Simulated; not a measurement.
# SiC2N4: field gradients as cell or settings change

Aim: follow the field gradients at the nuclei of SiC2N4 through further changes. The cell is a COD entry. Planned: ions relaxed at fixed cell; functional r2SCAN at the relaxed positions; a check of lower_state_search with xc; a check of method with width with accuracy.

Computed with an electronic-structure code (DFT, PBE, plane-wave PAW, default files, scalar-relativistic, as far as a step names no other, unless a step's input says otherwise).

## (1) Starting point

The structure is cubic, space group Pn-3m (No. 224). Conventional cell: a = 6.189 Å, b = 6.189 Å, c = 6.189 Å, α = 90.00°, β = 90.00°, γ = 90.00°. Si (site symmetry -43m) has 4 N at 1.58 Å as nearest neighbours. C (site symmetry -3m) has 2 N at 1.10 Å as nearest neighbours. N (site symmetry 3m) is surrounded by 1 C at 1.10 Å.

Structure file:

```xyz
14
Lattice="6.1885 0.0000 0.0000 0.0000 6.1885 0.0000 0.0000 0.0000 6.1885" Properties=species:S:1:pos:R:3 pbc="T T T"
Si    0.0000    0.0000    0.0000
Si    3.0943    3.0943    3.0943
C     4.6414    4.6414    4.6414
C     4.6414    1.5471    1.5471
C     1.5471    1.5471    4.6414
C     1.5471    4.6414    1.5471
N     5.2788    5.2788    5.2788
N     4.0040    2.1845    2.1845
N     0.9097    0.9097    5.2788
N     2.1845    4.0040    2.1845
N     5.2788    0.9097    0.9097
N     4.0040    4.0040    4.0040
N     0.9097    5.2788    0.9097
N     2.1845    2.1845    4.0040
```

The earlier run gave: gap on the mesh 4.22 eV, largest force 8.956 eV/Å, pressure 43.2 GPa.

Like atoms gathered into sites:

```tsv
site	atoms	first shell	V_zz (10²¹ V/m²)	η	C_Q (MHz)
Si	1, 2	4 N at 1.58 Å	0.00	–	–
C	3, 4, 5, 6	2 N at 1.10 Å, angle 180°	-3.63	0.00	–
N	7, 8, 9, 10, …	1 C at 1.10 Å, 1 Si at 1.58 Å, angle 180°	1.98	0.00	0.979 (¹⁴N)
```

V_zz is the principal component of the electric field gradient with the largest magnitude, η = (V_xx − V_yy)/V_zz and C_Q = eQV_zz/h. Quadrupole moments are those of Pyykkö's year-2017 table. A dash under C_Q marks elements without a common quadrupolar isotope.

## (2) Ions relaxed at fixed cell

Contents of input.yaml:

```yaml
crystal:
  lattice:
    - [6.1885, 0.0, 0.0]
    - [0.0, 6.1885, 0.0]
    - [0.0, 0.0, 6.1885]
  atoms:
    - { symbol: Si, position: [0.0, 0.0, 0.0] }
    - { symbol: Si, position: [0.5, 0.5, 0.5] }
    - { symbol: C, position: [0.75, 0.75, 0.75] }
    - { symbol: C, position: [0.75, 0.25, 0.25] }
    - { symbol: C, position: [0.25, 0.25, 0.75] }
    - { symbol: C, position: [0.25, 0.75, 0.25] }
    - { symbol: "N", position: [0.853, 0.853, 0.853] }
    - { symbol: "N", position: [0.647, 0.353, 0.353] }
    - { symbol: "N", position: [0.147, 0.147, 0.853] }
    - { symbol: "N", position: [0.353, 0.647, 0.353] }
    - { symbol: "N", position: [0.853, 0.147, 0.147] }
    - { symbol: "N", position: [0.647, 0.647, 0.647] }
    - { symbol: "N", position: [0.147, 0.853, 0.147] }
    - { symbol: "N", position: [0.353, 0.353, 0.647] }
kpoints:
  mp_grid: { grid: [5, 5, 5] }
scf:
  occupations: { method: fermi_dirac, width: 0.02 }
hamiltonian:
  xc: pbe
  pseudopotentials: { kind: paw }
output:
  forces: true
  stress: true
  populations: true
  efg:
    quadrupole_moments_barn: { "N": 0.02044 }
    contact_densities: true
relax:
  f_tol: 0.02
  max_steps: 60
```

Command:

```sh
$ dft run input.yaml --threads 4 --pin off --max-ram 8192MiB --backend cpu --events-out ev --progress --plain --runs-dir out
```

What it wrote:

```text
Warning: output.stress: scf.convergence.dr2_threshold = 1e-7 eV (the SCF's general default) is looser than the 1.4e-9 eV advised for a printed stress (1e-10 eV for each atom of the cell: 14). What an SCF threshold leaves in a stress goes as its square root, and in the free energy as the threshold itself, and one threshold admits the most on a small cell: of the crystals measured, under no hybrid functional and no lock of the moments, on runs that ended without the residual-converged pass, on stresses that held no estimate of that error, the worst erred by over 100 MPa in a component at 1e-7 eV an atom and by under 5 at 1e-10. Every solve of this run answers to scf.convergence.dr2_threshold, and the tensor of one is reported: a single SCF on the reported geometry and on this run's grids (its basis.xc_grid and basis.ecutrho_ratio typed), with scf.convergence.dr2_threshold at 1.4e-9 eV or tighter, prints it and tightens no other solve. Else set scf.convergence.dr2_threshold to 1.4e-9 eV or tighter. The threshold is an SCF's pass mark: one that does not reach it within its budget of iterations ends unconverged, or closes short of it on a stop that the run arms, and scf.convergence.dr2_threshold's page says what that costs each kind of run
Warning: RAYON_NUM_THREADS=4 ignored (pool sized by the plan → 4); use --threads N
Engine: dft, aarch64-unknown-linux-gnu
Pseudopotentials: kind: paw
Pseudopotential: Si, paw, valence charge 4, recommended cutoff 420 eV (normal), Si.paw
Pseudopotential: C, paw, valence charge 4, recommended cutoff 420 eV (normal), C.paw
Pseudopotential: N, paw, valence charge 5, recommended cutoff 420 eV (normal), N.paw
Functional definition: PBE
  parameter kappa = 0.804
  parameter beta = 0.06672455060314922
  exchange = pbe_x(kappa = kappa, mu = beta*pi^2/3)
  correlation = pbe_c(beta = beta)
Crystal: 14 atoms, lattice volume = 237.004 Å³
Basis set: ecut = 420 eV, 4625 PW (Γ), exchange–correlation on 90×90×90 points (8 copies of the dense FFT grid, shifted against one another)
Bands: 46, of which v1, the nominal top of the filled ones, is band 32 counted from 1 (31 counted from 0)
Symmetry: 48 space group operations
Space group: Pn-3m (ITA 224), of the structure as read, at distance tolerance 6.2e-5 Å
k-points: 10 of 125
Non-local potential: Si, projectors of the file, l = 0: 2, l = 1: 2, l = 2: 2
Non-local potential: C, projectors of the file, l = 0: 2, l = 1: 2, l = 2: 1
Non-local potential: N, projectors of the file, l = 0: 2, l = 1: 2, l = 2: 1
PAW form: soft (Blöchl's): semilocal exchange-correlation on the pseudo side does not see the compensation charge
PAW one-centre angular grid: Si, 110 points (default); XC on 64 Gauss nodes
PAW one-centre angular grid: C, 110 points (default); XC on 64 Gauss nodes
PAW one-centre angular grid: N, 110 points (default); XC on 64 Gauss nodes
Initial density: superposition of atomic densities (neutral atoms: chi_scale 0, normalization atom), corrected by the library's trained network
Initial wavefunctions: pseudopotential atomic-orbital guess
Functional: x = pbe(κ = 0.804, μ = 0.2195149727645171), c = pbe(β = 0.06672455060314922)
SCF iter   1: F=—  HF=-5342.265267 eV  |F-HF|=—  |Δ(HF+E_count)|=         —  Δρ=4.99e-3  dr2=2.91e-2  ethr=1.77e-3  ⟨swp⟩=8.2  Hψ=2399  notcnv=0  defer=15
preconditioner: auto → Resta (q_TF=auto, 2.193 Å⁻¹)  ε∞=2.5  [insulator: Δε(μ)=4.208 eV  Ē_g=15.622 eV  σ=0.020 eV  W_gap=1.00  n_scr=32 (ndim 8)  ℏωp=19.3 eV  f_vac=0.358  D(μ)=0.00/eV (n_scr^D=0)  ε∞_Penn≈2.5]
SCF iter   2: F=—  HF=-5342.279271 eV  |F-HF|=—  |Δ(HF+E_count)|=   1.40e-2  Δρ=2.48e-3  dr2=8.25e-3  ethr=4.55e-5  ⟨swp⟩=2.4  Hψ=790  notcnv=0  defer=74
SCF iter   3: F=—  HF=-5342.285419 eV  |F-HF|=—  |Δ(HF+E_count)|=   6.15e-3  Δρ=3.51e-4  dr2=3.76e-4  ethr=1.29e-5  ⟨swp⟩=2.2  Hψ=750  notcnv=0  defer=74
SCF iter   4: F=—  HF=-5342.285392 eV  |F-HF|=—  |Δ(HF+E_count)|=   2.70e-5  Δρ=1.34e-4  dr2=3.62e-5  ethr=5.88e-7  ⟨swp⟩=2.0  Hψ=632  notcnv=0  defer=74
iter 5 did not close the SCF: its close was put off for the readings that it lacked (scf_convergence_deferred on its scf_iter line)
SCF iter   5: F=-5342.285418 eV  HF=-5342.285416 eV  |F-HF|=2.31e-6  |Δ(HF+E_count)|=   2.36e-5  Δρ=5.22e-5  dr2=6.27e-6  ethr=5.65e-8  ⟨swp⟩=2.0  Hψ=689  notcnv=0  defer=74
SCF iter   6: F=-5342.285420 eV  HF=-5342.285420 eV  |F-HF|=3.25e-7  |Δ(HF+E_count)|=   4.22e-6  Δρ=1.69e-5  dr2=4.72e-7  ethr=9.79e-9  ⟨swp⟩=3.0  Hψ=1672  notcnv=0
SCF 1 converged in 6 iterations: F = -5342.285420 eV  dr2 = 4.72e-7
relax step   1: F+E_penalty+E_count = -5342.28542009 eV  Δ(F+E_penalty+E_count) = +0.000e0 eV  max|allowed force component| = 5.171e0 eV/Å  Δτ_max = 0.0000 Å  (6 SCF iters, dr2 threshold 1.00e-5 eV, accepted)
Initial density: handed on by an earlier stage of this run
Initial wavefunctions: those handed on with the density
iter 1 solved again at ethr=1.55e-3 eV; its pass at ethr=3.10e-3 eV (dr2=9.90e-1 eV) is discarded
SCF iter   1: F=—  HF=-5343.994218 eV  |F-HF|=—  |Δ(HF+E_count)|=         —  Δρ=1.77e-2  dr2=9.86e-1  ethr=1.55e-3  ⟨swp⟩=1.0  Hψ=1802  notcnv=0  defer=75
preconditioner: auto → Resta (q_TF=auto, 2.193 Å⁻¹)  ε∞=2.6  [insulator: Δε(μ)=4.094 eV  Ē_g=15.219 eV  σ=0.020 eV  W_gap=1.00  n_scr=32 (ndim 8)  ℏωp=19.3 eV  f_vac=0.362  D(μ)=0.00/eV (n_scr^D=0)  ε∞_Penn≈2.6]
SCF iter   2: F=—  HF=-5343.696742 eV  |F-HF|=—  |Δ(HF+E_count)|=   2.97e-1  Δρ=5.37e-3  dr2=3.79e-2  ethr=1.54e-3  ⟨swp⟩=3.0  Hψ=730  notcnv=0  defer=75
SCF iter   3: F=—  HF=-5343.688273 eV  |F-HF|=—  |Δ(HF+E_count)|=   8.47e-3  Δρ=1.73e-3  dr2=3.05e-3  ethr=5.93e-5  ⟨swp⟩=2.5  Hψ=920  notcnv=0  defer=76
SCF iter   4: F=—  HF=-5343.687886 eV  |F-HF|=—  |Δ(HF+E_count)|=   3.87e-4  Δρ=5.57e-4  dr2=4.49e-4  ethr=4.76e-6  ⟨swp⟩=2.9  Hψ=732  notcnv=0  defer=76
SCF iter   5: F=-5343.687819 eV  HF=-5343.687818 eV  |F-HF|=9.75e-7  |Δ(HF+E_count)|=   6.77e-5  Δρ=5.98e-5  dr2=1.14e-5  ethr=1.56e-7  ⟨swp⟩=3.0  Hψ=1590  notcnv=0
SCF 2 converged in 5 iterations: F = -5343.687819 eV  dr2 = 1.14e-5
relax step   2: F+E_penalty+E_count = -5343.68781883 eV  Δ(F+E_penalty+E_count) = -1.402e0 eV  max|allowed force component| = 1.596e-1 eV/Å  Δτ_max = 0.0386 Å  (5 SCF iters, dr2 threshold 1.00e-4 eV, accepted)
SCF iter   1: F=—  HF=-5343.689644 eV  |F-HF|=—  |Δ(HF+E_count)|=         —  Δρ=5.49e-4  dr2=9.17e-4  ethr=1.56e-5  ⟨swp⟩=4.6  Hψ=1002  notcnv=0  defer=76
preconditioner: auto → Resta (q_TF=auto, 2.193 Å⁻¹)  ε∞=2.6  [insulator: Δε(μ)=4.182 eV  Ē_g=15.275 eV  σ=0.020 eV  W_gap=1.00  n_scr=32 (ndim 8)  ℏωp=19.3 eV  f_vac=0.356  D(μ)=0.00/eV (n_scr^D=0)  ε∞_Penn≈2.6]
SCF iter   2: F=—  HF=-5343.689266 eV  |F-HF|=—  |Δ(HF+E_count)|=   3.78e-4  Δρ=1.67e-4  dr2=4.56e-5  ethr=1.43e-6  ⟨swp⟩=2.8  Hψ=895  notcnv=0  defer=76
SCF iter   3: F=—  HF=-5343.689255 eV  |F-HF|=—  |Δ(HF+E_count)|=   1.07e-5  Δρ=5.80e-5  dr2=5.87e-6  ethr=7.12e-8  ⟨swp⟩=2.0  Hψ=689  notcnv=0  defer=76
SCF iter   4: F=-5343.689255 eV  HF=-5343.689255 eV  |F-HF|=1.08e-7  |Δ(HF+E_count)|=   3.04e-7  Δρ=1.83e-5  dr2=1.20e-6  ethr=2.49e-9  ⟨swp⟩=4.4  Hψ=1464  notcnv=0
SCF 3 converged in 4 iterations: F = -5343.689255 eV  dr2 = 1.20e-6
relax step   3: F+E_penalty+E_count = -5343.68925476 eV  Δ(F+E_penalty+E_count) = -1.436e-3 eV  max|allowed force component| = 8.497e-3 eV/Å  Δτ_max = 0.0012 Å  (4 SCF iters, dr2 threshold 1.59e-6 eV, accepted)
iter 1 solved again at ethr=1.88e-9 eV; its pass at ethr=3.10e-3 eV (dr2=1.20e-6 eV) is discarded
SCF iter   1: F=—  HF=-5343.689260 eV  |F-HF|=—  |Δ(HF+E_count)|=         —  Δρ=1.83e-5  dr2=1.20e-6  ethr=1.88e-9  ⟨swp⟩=1.0  Hψ=1200  notcnv=0  defer=76
preconditioner: auto → Resta (q_TF=auto, 2.193 Å⁻¹)  ε∞=2.6  [insulator: Δε(μ)=4.186 eV  Ē_g=15.277 eV  σ=0.020 eV  W_gap=1.00  n_scr=32 (ndim 8)  ℏωp=19.3 eV  f_vac=0.356  D(μ)=0.00/eV (n_scr^D=0)  ε∞_Penn≈2.6]
SCF iter   2: F=—  HF=-5343.689255 eV  |F-HF|=—  |Δ(HF+E_count)|=   5.42e-6  Δρ=1.13e-5  dr2=4.41e-7  ethr=1.88e-9  ⟨swp⟩=2.0  Hψ=435  notcnv=0  defer=76
SCF iter   3: F=-5343.689255 eV  HF=-5343.689255 eV  |F-HF|=6.42e-8  |Δ(HF+E_count)|=   7.67e-8  Δρ=5.98e-6  dr2=9.45e-8  ethr=1.56e-10  ⟨swp⟩=3.0  Hψ=1831  notcnv=0
SCF 4 converged in 3 iterations: F = -5343.689255 eV  dr2 = 9.45e-8
relax step   4: F+E_penalty+E_count = -5343.68925488 eV  Δ(F+E_penalty+E_count) = -1.154e-7 eV  max|allowed force component| = 8.572e-3 eV/Å  Δτ_max = 0.0000 Å  (3 SCF iters, accepted)
NSCF: frozen V_eff on 10 k-points
the band table was solved once a step of the walk had ended and its energy, with any forces and stress, was formed, with the checks that follow a solve (2649 applications of the Hamiltonian). They found nothing against the state; the energy, forces and stress were not computed again (output.eigenvalues in the input reference)
SCF converged after 3 iterations
Free energy (F): -5343.689255 eV
Harris-Foulkes:  -5343.689255 eV  (|F-HF|=6.42e-8)
Internal energy: -5343.689255 eV  (E = F + TS)
E sigma→0 (E₀):  -5343.689255 eV
Fermi energy:    2.775181 eV
--- Per-component energies (eV) ---
  E_band       = -500.093944
  E_kinetic    = 1576.628630
  E_local      = -4957.125158  (includes V_loc(G=0)·N_el)
  E_nonlocal   = 560.249119
  E_hartree    = 1739.609744
  E_xc         = -791.812024
  E_vxc        = -951.827446  (∫ρ·V_xc dr)
  E_paw        = -2460.739411  (= ΣΔE_a)
  E_vpaw       = -207.247402  (= ΣTr[D̂ρ^β])
  E_aug_tail   = 0.000937  (compensation charges beyond the density's cutoff)
  E_ewald      = -1010.501091
  E_smearing   = -0.000000  (= −TS)
  E_closure    = 0.000000  (closes the sum)
  Σ components = -5343.689255   (vs F -5343.689255, Δ=0.00e0)
--- Forces (eV/Å), atoms counted from 1 ---
  atom   1  Si     0.00000000     0.00000000     0.00000000
  atom   2  Si     0.00000000    -0.00000000    -0.00000000
  atom   3  C      0.00000000    -0.00000000     0.00000000
  atom   4  C      0.00000000    -0.00000000     0.00000000
  atom   5  C      0.00000000    -0.00000000    -0.00000000
  atom   6  C      0.00000000    -0.00000000     0.00000000
  atom   7  N      0.00857201     0.00857201     0.00857201
  atom   8  N     -0.00857201     0.00857201     0.00857201
  atom   9  N     -0.00857201    -0.00857201     0.00857201
  atom  10  N      0.00857201    -0.00857201     0.00857201
  atom  11  N      0.00857201    -0.00857201    -0.00857201
  atom  12  N     -0.00857201    -0.00857201    -0.00857201
  atom  13  N     -0.00857201     0.00857201    -0.00857201
  atom  14  N      0.00857201     0.00857201    -0.00857201
  max |Σ_I F_I| component: 6.94e-18 eV/Å
--- Stress (GPa, compression-positive) ---
       37.856812       0.000000      -0.000000
        0.000000      37.856812       0.000000
        0.000000       0.000000      37.856812
  P = ⅓ Tr σ = 37.8568 GPa (378.568 kbar)
--- PAW observables at the nuclei: V_zz in 10²¹ V/m², potentials from the cell's mean, atoms counted from 1 ---
  atom   1  Si V_zz =    -0.000000   η = 0.0000   by run symmetry: forbidden
            electrostatic potential = -1354.065001 V   contact ρ = 12802.728847 e/Å³
  atom   2  Si V_zz =    -0.000000   η = 0.0000   by run symmetry: forbidden
            electrostatic potential = -1354.065001 V   contact ρ = 12802.728847 e/Å³
  atom   3  C  V_zz =    -3.394048   η = 0.0000   by run symmetry: allowed
            electrostatic potential = -407.475397 V   contact ρ = 869.796866 e/Å³
  atom   4  C  V_zz =    -3.394048   η = 0.0000   by run symmetry: allowed
            electrostatic potential = -407.475397 V   contact ρ = 869.796866 e/Å³
  atom   5  C  V_zz =    -3.394048   η = 0.0000   by run symmetry: allowed
            electrostatic potential = -407.475397 V   contact ρ = 869.796866 e/Å³
  atom   6  C  V_zz =    -3.394048   η = 0.0000   by run symmetry: allowed
            electrostatic potential = -407.475397 V   contact ρ = 869.796866 e/Å³
  atom   7  N  V_zz =    +2.203209   η = 0.0000   by run symmetry: allowed   C_q = +1.0889 MHz
            electrostatic potential = -508.489397 V   contact ρ = 1412.544101 e/Å³
  atom   8  N  V_zz =    +2.203209   η = 0.0000   by run symmetry: allowed   C_q = +1.0889 MHz
            electrostatic potential = -508.489397 V   contact ρ = 1412.544101 e/Å³
  atom   9  N  V_zz =    +2.203209   η = 0.0000   by run symmetry: allowed   C_q = +1.0889 MHz
            electrostatic potential = -508.489397 V   contact ρ = 1412.544101 e/Å³
  atom  10  N  V_zz =    +2.203209   η = 0.0000   by run symmetry: allowed   C_q = +1.0889 MHz
            electrostatic potential = -508.489397 V   contact ρ = 1412.544101 e/Å³
  atom  11  N  V_zz =    +2.203209   η = 0.0000   by run symmetry: allowed   C_q = +1.0889 MHz
            electrostatic potential = -508.489397 V   contact ρ = 1412.544101 e/Å³
  atom  12  N  V_zz =    +2.203209   η = 0.0000   by run symmetry: allowed   C_q = +1.0889 MHz
            electrostatic potential = -508.489397 V   contact ρ = 1412.544101 e/Å³
  atom  13  N  V_zz =    +2.203209   η = 0.0000   by run symmetry: allowed   C_q = +1.0889 MHz
            electrostatic potential = -508.489397 V   contact ρ = 1412.544101 e/Å³
  atom  14  N  V_zz =    +2.203209   η = 0.0000   by run symmetry: allowed   C_q = +1.0889 MHz
            electrostatic potential = -508.489397 V   contact ρ = 1412.544101 e/Å³
--- Band table (eV; the first three rows and the last of 10) ---
  k-point 0: bands = ["-18.6570", "-18.0448", "-18.0448", "-18.0448", "-17.2688", "-16.2181", "-16.2181", "-16.2181", "-11.7966", "-10.6134", "-8.0104", "-8.0104", "-8.0104", "-7.3266", "-7.3266", "-7.3266", "-5.1674", "-5.1674", "-4.6021", "-4.6021", "-4.6021", "-4.2626", "-4.2626", "-4.2626", "-1.5573", "-1.5573", "-1.5573", "-1.4741", "-1.4741", "0.6599", "0.6599", "0.6599", "4.8463", "5.5621", "5.5621", "5.5621", "6.4449", "6.4449", "8.5421", "8.5421", "8.5421", "9.0697", "9.0697", "9.2097", "9.2097", "9.2097"]
  k-point 1: bands = ["-18.6192", "-18.1499", "-18.0446", "-18.0446", "-17.1284", "-16.3059", "-16.2182", "-16.2182", "-11.6908", "-10.7435", "-8.0295", "-8.0295", "-7.9196", "-7.3750", "-7.2978", "-7.2978", "-5.1225", "-5.1031", "-4.6659", "-4.6039", "-4.6039", "-4.3856", "-4.3093", "-4.3093", "-1.5368", "-1.4671", "-1.3990", "-1.3990", "-1.2617", "0.4357", "0.4748", "0.4748", "5.0431", "5.6296", "5.7933", "5.7933", "6.3089", "6.7252", "7.6985", "8.5435", "8.5435", "8.9318", "9.0236", "9.0236", "9.1494", "9.5172"]
  k-point 2: bands = ["-18.5096", "-18.3413", "-18.0444", "-18.0444", "-16.8390", "-16.5368", "-16.2184", "-16.2184", "-11.4129", "-11.0566", "-8.0578", "-8.0578", "-7.7166", "-7.5136", "-7.2533", "-7.2533", "-4.9964", "-4.9203", "-4.8224", "-4.6540", "-4.6071", "-4.6071", "-4.3810", "-4.3810", "-1.4933", "-1.4656", "-1.0723", "-1.0723", "-0.7398", "-0.1071", "0.1087", "0.1087", "5.5542", "5.8903", "5.9926", "6.2562", "6.2562", "6.6380", "7.4190", "8.1813", "8.1813", "8.2453", "9.0826", "9.0826", "9.3895", "9.7818"]
  k-point 9: bands = ["-18.6036", "-18.1326", "-18.0532", "-18.0532", "-17.1703", "-16.2813", "-16.2177", "-16.2177", "-11.7157", "-10.7112", "-8.0163", "-8.0163", "-7.9578", "-7.3636", "-7.3441", "-7.3441", "-4.9086", "-4.9086", "-4.8287", "-4.8139", "-4.8139", "-4.2720", "-4.2720", "-4.1950", "-1.4755", "-1.4755", "-1.4278", "-1.2685", "-1.2685", "0.4019", "0.4019", "0.6285", "5.3870", "5.6029", "5.6029", "6.5698", "6.5698", "6.8934", "7.4246", "7.4246", "8.1177", "8.3135", "8.3135", "8.8755", "8.8755", "9.2237"]
--- Relaxed structure (4 steps of the walk, 4 accepted, 0 SCFs on fresh bases) ---
  F+E_penalty+E_count = -5343.68925488 eV   max|allowed force component| = 8.572e-3 eV/Å
  atoms:
    - { symbol: Si, position: [-1.5892805307731998e-19, 4.004486376751379e-20, 3.629065778930922e-20] }
    - { symbol: Si, position: [0.49999999999999994, 0.49999999999999994, 0.49999999999999994] }
    - { symbol: C, position: [0.7499999999999999, 0.7499999999999999, 0.7499999999999999] }
    - { symbol: C, position: [0.7499999999999999, 0.24999999999999997, 0.24999999999999997] }
    - { symbol: C, position: [0.24999999999999997, 0.24999999999999997, 0.7499999999999999] }
    - { symbol: C, position: [0.24999999999999997, 0.7499999999999999, 0.24999999999999997] }
    - { symbol: N, position: [0.8567194648951459, 0.8567194648951459, 0.8567194648951459] }
    - { symbol: N, position: [0.643280535104854, 0.356719464895146, 0.356719464895146] }
    - { symbol: N, position: [0.14328053510485392, 0.14328053510485392, 0.8567194648951459] }
    - { symbol: N, position: [0.356719464895146, 0.643280535104854, 0.356719464895146] }
    - { symbol: N, position: [0.8567194648951459, 0.14328053510485392, 0.14328053510485392] }
    - { symbol: N, position: [0.643280535104854, 0.643280535104854, 0.643280535104854] }
    - { symbol: N, position: [0.14328053510485392, 0.8567194648951459, 0.14328053510485392] }
    - { symbol: N, position: [0.356719464895146, 0.356719464895146, 0.643280535104854] }
--- Löwdin populations: 14 sites ---
  site symbol       q [e]
     0     Si      2.3226
     1     Si      2.3226
     2      C      3.5282
     3      C      3.5282
     4      C      3.5282
     5      C      3.5282
     6      N      5.5249
     7      N      5.5249
     8      N      5.5249
     9      N      5.5249
    10      N      5.5249
    11      N      5.5249
    12      N      5.5249
    13      N      5.5249
  spilling = 0.016286 (of n_electrons = 64.000000)
```

It took 7.2 s on 4 threads of Arm Neoverse V1, shared host; peak memory 0.65 GiB.

Step by step:

| step | energy change (eV) | largest force component (eV/Å) |
| --- | --- | --- |
| 1 | 0.0000 | 5.171 |
| 2 | -1.4024 | 0.160 |
| 3 | -1.4038 | 0.008 |
| 4 | -1.4038 | 0.009 |

Largest displacement: 0.040 Å (atom 8 and its like, N); mean 0.023 Å.

The run ends with gap on the mesh 4.19 eV, largest force 0.015 eV/Å, pressure 37.9 GPa.

Beside the values of step 1 (V_zz in 10²¹ V/m²):

| site | atoms | V_zz, PBE | V_zz, PBE relaxed | η, PBE | η, PBE relaxed |
| --- | --- | --- | --- | --- | --- |
| Si | 1, 2 | 0.00 | 0.00 | – | – |
| C | 3, 4, 5, … | -3.63 | -3.39 | 0.00 | 0.00 |
| N | 7, 8, 9, … | 1.98 | 2.20 | 0.00 | 0.00 |

Site by site (atoms counted from 1):

| site | atoms | first shell | V_zz (10²¹ V/m²) | η | C_Q (MHz) |
| --- | --- | --- | --- | --- | --- |
| Si | 1, 2 | 4 N at 1.54 Å | 0.00 | – | – |
| C | 3, 4, 5, 6 | 2 N at 1.14 Å, angle 180° | -3.39 | 0.00 | – |
| N | 7, 8, 9, 10, … | 1 C at 1.14 Å, 1 Si at 1.54 Å, angle 180° | 2.20 | 0.00 | 1.09 (¹⁴N) |

Direction of the V_zz axis (Cartesian unit vector):

| site | atom | x | y | z |
| --- | --- | --- | --- | --- |
| C | 3 | 0.58 | 0.58 | 0.58 |
| N | 7 | 0.58 | 0.58 | 0.58 |

The sizes of the gradients above 0.15 moved by 11 % at N (1.98 to 2.20).

(Part 1 of 4 ends here.)
